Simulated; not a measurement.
# CH8B2Si: a spread of methods and bases

How do the results and run time of CH8B2Si respond when the settings are drawn wide?

The runs use an electronic-structure code, Gaussian basis; the settings change from run to run.

### 1 The relaxed structure

The structure was relaxed beforehand with PBE0-D4 in a triple-zeta def2 set.

SMILES `BC(B)[SiH3]`, 12 atoms, charge 0, spin multiplicity 1.

Atoms are counted from 1 here; the program's logs count them from 0.

Bond lengths: B1–C2 1.530 Å, B1–H5 1.198 Å, B1–H6 1.197 Å, C2–B3 1.542 Å, C2–Si4 1.911 Å, C2–H7 1.091 Å, B3–H8 1.196 Å, B3–H9 1.199 Å, Si4–H10 1.480 Å, Si4–H11 1.483 Å, Si4–H12 1.494 Å. Angles: C2–B1–H5 120.8°, C2–B1–H6 120.0°, H5–B1–H6 119.2°, B1–C2–B3 114.1°, B1–C2–Si4 107.2°, B1–C2–H7 117.4°, B3–C2–Si4 89.8°, B3–C2–H7 115.9°, Si4–C2–H7 108.2°, C2–B3–H8 120.9°, C2–B3–H9 119.6°, H8–B3–H9 119.5°, C2–Si4–H10 112.2°, C2–Si4–H11 107.6°, C2–Si4–H12 109.3°, H10–Si4–H11 111.2°, H10–Si4–H12 108.5°, H11–Si4–H12 107.9°.

### 2 revPBE/def2-TZVPP

The input, in.yaml:

```yaml
crystal:
  periodic: [false, false, false]
  atoms:
    - {symbol: B, position_ang: [-1.070625, 1.283283, -0.153777]}
    - {symbol: C, position_ang: [-0.691757, -0.174264, 0.116978]}
    - {symbol: B, position_ang: [0.135803, -0.381416, 1.401399]}
    - {symbol: Si, position_ang: [0.857269, -0.559528, -0.933468]}
    - {symbol: H, position_ang: [-2.169795, 1.570669, -0.532684]}
    - {symbol: H, position_ang: [-0.271146, 2.154766, 0.033192]}
    - {symbol: H, position_ang: [-1.443762, -0.935853, -0.093037]}
    - {symbol: H, position_ang: [-0.019714, -1.352219, 2.082437]}
    - {symbol: H, position_ang: [0.966862, 0.427240, 1.707123]}
    - {symbol: H, position_ang: [1.557048, 0.669099, -1.370638]}
    - {symbol: H, position_ang: [0.420385, -1.370696, -2.095110]}
    - {symbol: H, position_ang: [1.806432, -1.386181, -0.128314]}
basis:
  gaussian: {orbitals: def2-TZVPP}
hamiltonian: {xc: {name: revPBE}}
output: {forces: true}
```

Started as:

```
dft run in.yaml --threads 2 --pin off --events-out ev --progress --plain --max-ram 4352MiB
```

Output (excerpt; [...] marks lines left out):

```text
Functional definition: revPBE
  name "revPBE"
  cite "Zhang & Yang, Phys. Rev. Lett. 80, 890 (1998) doi:10.1103/PhysRevLett.80.890"
  cite "Perdew, Burke & Ernzerhof, Phys. Rev. Lett. 77, 3865 (1996) doi:10.1103/PhysRevLett.77.3865"
[...]
1278 factors; their error is unknown
[...]
mean field -10395.22846735 eV, -382.0176000361 hartree, gradient 2.8e-5 eV, S^2 0.000000; 0 other end points of the search recorded, 0 dependent functions left out
[...]
reference -10395.22853095 eV, -382.0176023735 hartree; 19, 19 occupied and 228, 228 virtual orbitals, 1278 factors
Total energy: -10395.22853095 eV, -382.0176023735 hartree
Atom 0 at    -1.070625     1.283283    -0.153777 Å, force    -0.034388     0.183123    -0.043439 eV/Å
Atom 1 at    -0.691757    -0.174264     0.116978 Å, force    -0.232205    -0.026154    -0.009435 eV/Å
Atom 2 at     0.135803    -0.381416     1.401399 Å, force     0.153212    -0.026394     0.136288 eV/Å
Atom 3 at     0.857269    -0.559528    -0.933468 Å, force     0.134539     0.002195    -0.042057 eV/Å
Atom 4 at    -2.169795     1.570669    -0.532684 Å, force    -0.165488     0.040372    -0.043710 eV/Å
Atom 5 at    -0.271146     2.154766     0.033192 Å, force     0.079718     0.131576     0.020067 eV/Å
Atom 6 at    -1.443762    -0.935853    -0.093037 Å, force    -0.177582    -0.177115    -0.054936 eV/Å
Atom 7 at    -0.019714    -1.352219     2.082437 Å, force    -0.042104    -0.127785     0.111883 eV/Å
Atom 8 at     0.966862     0.427240     1.707123 Å, force     0.102485     0.094490     0.074472 eV/Å
Atom 9 at     1.557048     0.669099    -1.370638 Å, force     0.102293     0.136301    -0.067843 eV/Å
Atom 10 at     0.420385    -1.370696    -2.095110 Å, force    -0.058632    -0.112832    -0.148071 eV/Å
Atom 11 at     1.806432    -1.386181    -0.128314 Å, force     0.138151    -0.117777     0.066780 eV/Å
Dipole moment:     0.008364    -0.159060    -0.153554 e Å
```

Wall time 1.6 s (2 threads of AMD EPYC 9R45, shared host).

Largest force 0.257 eV/Å, dipole 1.06 D.

### 3 B2GP-PLYP/6-31++G**

Changes to in.yaml since step 2:

```diff
@@ -16,4 +16,4 @@
 basis:
-  gaussian: {orbitals: def2-TZVPP}
-hamiltonian: {xc: {name: revPBE}}
+  gaussian: {orbitals: "6-31++G**"}
+hamiltonian: {xc: {name: B2GP-PLYP}}
 output: {forces: true}
```

The command is unchanged.

Output (excerpt; [...] marks lines left out):

```text
Functional definition: B2GP-PLYP
  name "B2GP-PLYP"
  cite "Karton, Tarnopolsky, Lamère, Schatz & Martin, J. Phys. Chem. A 112, 12868 (2008) doi:10.1021/jp801805p"
  cite "Becke, Phys. Rev. A 38, 3098 (1988) doi:10.1103/PhysRevA.38.3098"
  cite "Lee, Yang & Parr, Phys. Rev. B 37, 785 (1988) doi:10.1103/PhysRevB.37.785"
[...]
1142 factors; integrals over basis functions are off by at most 1.2e-3 eV
[...]
mean field -10382.94040184 eV, -381.5660219577 hartree, gradient 9.9e-6 eV, S^2 0.000000; 0 other end points of the search recorded, 0 dependent functions left out
8 core orbitals not correlated: weight in the atoms' cores, before any rotation towards them, 1.000 or more for the frozen orbitals, at most 0.000 for the correlated occupied ones
reference -10382.94058788 eV, -381.5660287945 hartree; 11, 11 occupied and 109, 109 virtual orbitals, 1142 factors
[...]
Atom 2 at     0.135803    -0.381416     1.401399 Å, force    -0.022412    -0.004514     0.377171 eV/Å
Atom 3 at     0.857269    -0.559528    -0.933468 Å, force     0.284022    -0.175371    -0.319683 eV/Å
Atom 4 at    -2.169795     1.570669    -0.532684 Å, force     0.148564    -0.010077     0.036934 eV/Å
Atom 5 at    -0.271146     2.154766     0.033192 Å, force    -0.120506    -0.102213    -0.033160 eV/Å
Atom 6 at    -1.443762    -0.935853    -0.093037 Å, force     0.020584     0.078980     0.058681 eV/Å
Atom 7 at    -0.019714    -1.352219     2.082437 Å, force     0.049503     0.124542    -0.086137 eV/Å
Atom 8 at     0.966862     0.427240     1.707123 Å, force    -0.120754    -0.122757    -0.018584 eV/Å
Atom 9 at     1.557048     0.669099    -1.370638 Å, force    -0.083451    -0.147249     0.052689 eV/Å
Atom 10 at     0.420385    -1.370696    -2.095110 Å, force     0.063932     0.101172     0.117895 eV/Å
Atom 11 at     1.806432    -1.386181    -0.128314 Å, force    -0.112043     0.111417    -0.131133 eV/Å
Dipole moment:     0.008603    -0.140751    -0.146814 e Å
```

It took 3.4 s on 2 threads of AMD EPYC 9R45, shared host.

Largest force 0.462 eV/Å, dipole 0.98 D.

### 4 wPBEh/cc-pVTZ

Set apart from the defaults: atoms shaken by 0.03 Å.

The input, in.yaml:

```yaml
crystal:
  periodic: [false, false, false]
  atoms:
    - {symbol: B, position_ang: [-1.079803, 1.283347, -0.174248]}
    - {symbol: C, position_ang: [-0.660422, -0.139659, 0.137880]}
    - {symbol: B, position_ang: [0.135169, -0.390746, 1.442481]}
    - {symbol: Si, position_ang: [0.833812, -0.519906, -0.960730]}
    - {symbol: H, position_ang: [-2.197144, 1.527971, -0.554969]}
    - {symbol: H, position_ang: [-0.300080, 2.181465, 0.042939]}
    - {symbol: H, position_ang: [-1.453679, -0.917824, -0.042781]}
    - {symbol: H, position_ang: [-0.062398, -1.385493, 2.073927]}
    - {symbol: H, position_ang: [0.976530, 0.465710, 1.684703]}
    - {symbol: H, position_ang: [1.515735, 0.637117, -1.377124]}
    - {symbol: H, position_ang: [0.424806, -1.384659, -2.064558]}
    - {symbol: H, position_ang: [1.824986, -1.367330, -0.141444]}
basis:
  gaussian: {orbitals: cc-pVTZ}
hamiltonian: {xc: {name: wPBEh}}
output: {forces: true}
```

Launched as before.

Output (excerpt; [...] marks lines left out):

```text
Functional definition: wPBEh
  name "wPBEh"
  cite "Heyd, Scuseria & Ernzerhof, J. Chem. Phys. 118, 8207 (2003) doi:10.1063/1.1564060"
  cite "Krukau, Vydrov, Izmaylov & Scuseria, J. Chem. Phys. 125, 224106 (2006) doi:10.1063/1.2404663"
  cite "Heyd & Scuseria, J. Chem. Phys. 120, 7274 (2004) doi:10.1063/1.1668634"
  cite "Ernzerhof & Perdew, J. Chem. Phys. 109, 3313 (1998) doi:10.1063/1.476928"
  cite "Perdew, Burke & Ernzerhof, Phys. Rev. Lett. 77, 3865 (1996) doi:10.1103/PhysRevLett.77.3865"
  parent pbe
[...]
1361 factors; their error is unknown
126 factors; integrals over basis functions are off by at most 4.9e-7 eV
[...]
mean field -10391.37232878 eV, -381.8758895576 hartree, gradient 3.1e-5 eV, S^2 0.000000; 0 other end points of the search recorded, 0 dependent functions left out
[...]
Atom 2 at     0.135169    -0.390746     1.442481 Å, force     0.482257     0.734186    -0.543107 eV/Å
Atom 3 at     0.833812    -0.519906    -0.960730 Å, force     0.122367    -1.753645     1.215741 eV/Å
Atom 4 at    -2.197144     1.527971    -0.554969 Å, force     0.252779     0.007462    -0.038170 eV/Å
Atom 5 at    -0.300080     2.181465     0.042939 Å, force    -0.202875    -0.125010    -0.173067 eV/Å
Atom 6 at    -1.453679    -0.917824    -0.042781 Å, force     0.764324     0.668048    -0.002867 eV/Å
Atom 7 at    -0.062398    -1.385493     2.073927 Å, force     0.138452     0.149895     0.133956 eV/Å
Atom 8 at     0.976530     0.465710     1.684703 Å, force    -0.319827    -0.588337     0.293695 eV/Å
Atom 9 at     1.515735     0.637117    -1.377124 Å, force     0.730587     1.362217    -0.547398 eV/Å
Atom 10 at     0.424806    -1.384659    -2.064558 Å, force    -0.200665    -0.146619    -0.415364 eV/Å
Atom 11 at     1.824986    -1.367330    -0.141444 Å, force    -0.388144     0.375633    -0.291998 eV/Å
Dipole moment:    -0.017566    -0.129710    -0.149413 e Å
```

It took 2.6 s on 2 threads of AMD EPYC 9R45, shared host; peak memory 0.67 GiB.

Largest force 2.137 eV/Å, dipole 0.95 D.

### 5 CAM-B3LYP/def2-SVPD

Set apart from the defaults: D4 dispersion.

The input, in.yaml:

```yaml
crystal:
  periodic: [false, false, false]
  atoms:
    - {symbol: B, position_ang: [-1.070625, 1.283283, -0.153777]}
    - {symbol: C, position_ang: [-0.691757, -0.174264, 0.116978]}
    - {symbol: B, position_ang: [0.135803, -0.381416, 1.401399]}
    - {symbol: Si, position_ang: [0.857269, -0.559528, -0.933468]}
    - {symbol: H, position_ang: [-2.169795, 1.570669, -0.532684]}
    - {symbol: H, position_ang: [-0.271146, 2.154766, 0.033192]}
    - {symbol: H, position_ang: [-1.443762, -0.935853, -0.093037]}
    - {symbol: H, position_ang: [-0.019714, -1.352219, 2.082437]}
    - {symbol: H, position_ang: [0.966862, 0.427240, 1.707123]}
    - {symbol: H, position_ang: [1.557048, 0.669099, -1.370638]}
    - {symbol: H, position_ang: [0.420385, -1.370696, -2.095110]}
    - {symbol: H, position_ang: [1.806432, -1.386181, -0.128314]}
basis:
  gaussian: {orbitals: def2-SVPD}
hamiltonian: {xc: {name: CAM-B3LYP}, dispersion: d4}
output: {forces: true}
```

Launched as before.

Output (excerpt; [...] marks lines left out):

```text
Functional definition: CAM-B3LYP
  name "CAM-B3LYP"
  cite "Yanai, Tew & Handy, Chem. Phys. Lett. 393, 51 (2004) doi:10.1016/j.cplett.2004.06.011"
  cite "Iikura, Tsuneda, Yanai & Hirao, J. Chem. Phys. 115, 3540 (2001) doi:10.1063/1.1383587"
  cite "Becke, Phys. Rev. A 38, 3098 (1988) doi:10.1103/PhysRevA.38.3098"
  cite "Lee, Yang & Parr, Phys. Rev. B 37, 785 (1988) doi:10.1103/PhysRevB.37.785"
  cite "Vosko, Wilk & Nusair, Can. J. Phys. 58, 1200 (1980) doi:10.1139/p80-159"
[...]
  # Exact exchange under (alpha + beta erf(omega r))/r, Becke's under what is left of 1/r.
[...]
1236 factors; their error is unknown
599 factors; integrals over basis functions are off by at most 4.6e-6 eV
[...]
mean field -10390.67746730 eV, -381.8503538692 hartree, gradient 2.2e-5 eV, S^2 0.000000; 0 other end points of the search recorded, 0 dependent functions left out
[...]
Atom 2 at     0.135803    -0.381416     1.401399 Å, force    -0.194049     0.043334     0.031927 eV/Å
Atom 3 at     0.857269    -0.559528    -0.933468 Å, force     0.135060    -0.111024    -0.209424 eV/Å
Atom 4 at    -2.169795     1.570669    -0.532684 Å, force    -0.117438     0.048761    -0.055034 eV/Å
Atom 5 at    -0.271146     2.154766     0.033192 Å, force     0.076014     0.111020     0.009071 eV/Å
Atom 6 at    -1.443762    -0.935853    -0.093037 Å, force    -0.146654    -0.118335    -0.009631 eV/Å
Atom 7 at    -0.019714    -1.352219     2.082437 Å, force    -0.002079    -0.109329     0.078561 eV/Å
Atom 8 at     0.966862     0.427240     1.707123 Å, force     0.082560     0.075559     0.052516 eV/Å
Atom 9 at     1.557048     0.669099    -1.370638 Å, force     0.003159     0.008147     0.002650 eV/Å
Atom 10 at     0.420385    -1.370696    -2.095110 Å, force    -0.001078    -0.000350    -0.018536 eV/Å
Atom 11 at     1.806432    -1.386181    -0.128314 Å, force    -0.003529     0.005391    -0.018888 eV/Å
Dipole moment:     0.011065    -0.142117    -0.142721 e Å
```

Wall time 1.9 s (2 threads of AMD EPYC 9R45, shared host).

Largest force 0.274 eV/Å, dipole 0.97 D.

### 6 wPBEh/x2c-TZVPPall

Options: charge -1, multiplicity 2, the search for lower states set to light.

Changes to in.yaml since step 5:

```diff
@@ -16,4 +16,7 @@
 basis:
-  gaussian: {orbitals: def2-SVPD}
-hamiltonian: {xc: {name: CAM-B3LYP}, dispersion: d4}
+  gaussian: {orbitals: x2c-TZVPPall}
+total_charge: -1
+magnetization: {spin_polarized: true, initial_magnetization: 1}
+hamiltonian: {xc: {name: wPBEh}}
+scf: {lower_state_search: light}
 output: {forces: true}
```

Same command.

Output (excerpt; [...] marks lines left out):

```text
Functional definition: wPBEh
  name "wPBEh"
  cite "Heyd, Scuseria & Ernzerhof, J. Chem. Phys. 118, 8207 (2003) doi:10.1063/1.1564060"
  cite "Krukau, Vydrov, Izmaylov & Scuseria, J. Chem. Phys. 125, 224106 (2006) doi:10.1063/1.2404663"
  cite "Heyd & Scuseria, J. Chem. Phys. 120, 7274 (2004) doi:10.1063/1.1668634"
  cite "Ernzerhof & Perdew, J. Chem. Phys. 109, 3313 (1998) doi:10.1063/1.476928"
  cite "Perdew, Burke & Ernzerhof, Phys. Rev. Lett. 77, 3865 (1996) doi:10.1103/PhysRevLett.77.3865"
  parent pbe
[...]
1294 factors; their error is unknown
127 factors; integrals over basis functions are off by at most 4.7e-7 eV
[...]
mean field -10408.56998054 eV, -382.5078916028 hartree, gradient 1.3e-5 eV, S^2 0.754382; 3 other end points of the search recorded, 0 dependent functions left out
[...]
Atom 2 at     0.135803    -0.381416     1.401399 Å, force    -0.695387     0.586656     0.797465 eV/Å
Atom 3 at     0.857269    -0.559528    -0.933468 Å, force    -1.094902     0.076441     0.293730 eV/Å
Atom 4 at    -2.169795     1.570669    -0.532684 Å, force    -0.297592     0.101240     0.045707 eV/Å
Atom 5 at    -0.271146     2.154766     0.033192 Å, force     0.161550     0.169977    -0.099453 eV/Å
Atom 6 at    -1.443762    -0.935853    -0.093037 Å, force     0.002867    -0.034212     0.032671 eV/Å
Atom 7 at    -0.019714    -1.352219     2.082437 Å, force    -0.084321    -0.111387     0.324963 eV/Å
Atom 8 at     0.966862     0.427240     1.707123 Å, force     0.212349    -0.006551    -0.015007 eV/Å
Atom 9 at     1.557048     0.669099    -1.370638 Å, force     0.146225    -0.000716    -0.093564 eV/Å
Atom 10 at     0.420385    -1.370696    -2.095110 Å, force     0.197808    -0.207986    -0.693029 eV/Å
Atom 11 at     1.806432    -1.386181    -0.128314 Å, force     0.244352    -0.124291     0.003566 eV/Å
Dipole moment:     0.469144    -0.674456    -0.459691 e Å
```

Run time: 9 s. Hardware: 2 threads of AMD EPYC 9R45, shared host; peak memory 0.84 GiB.

Largest force 2.481 eV/Å, ⟨S²⟩ 0.754.

(Continued in part 2 of 2.)
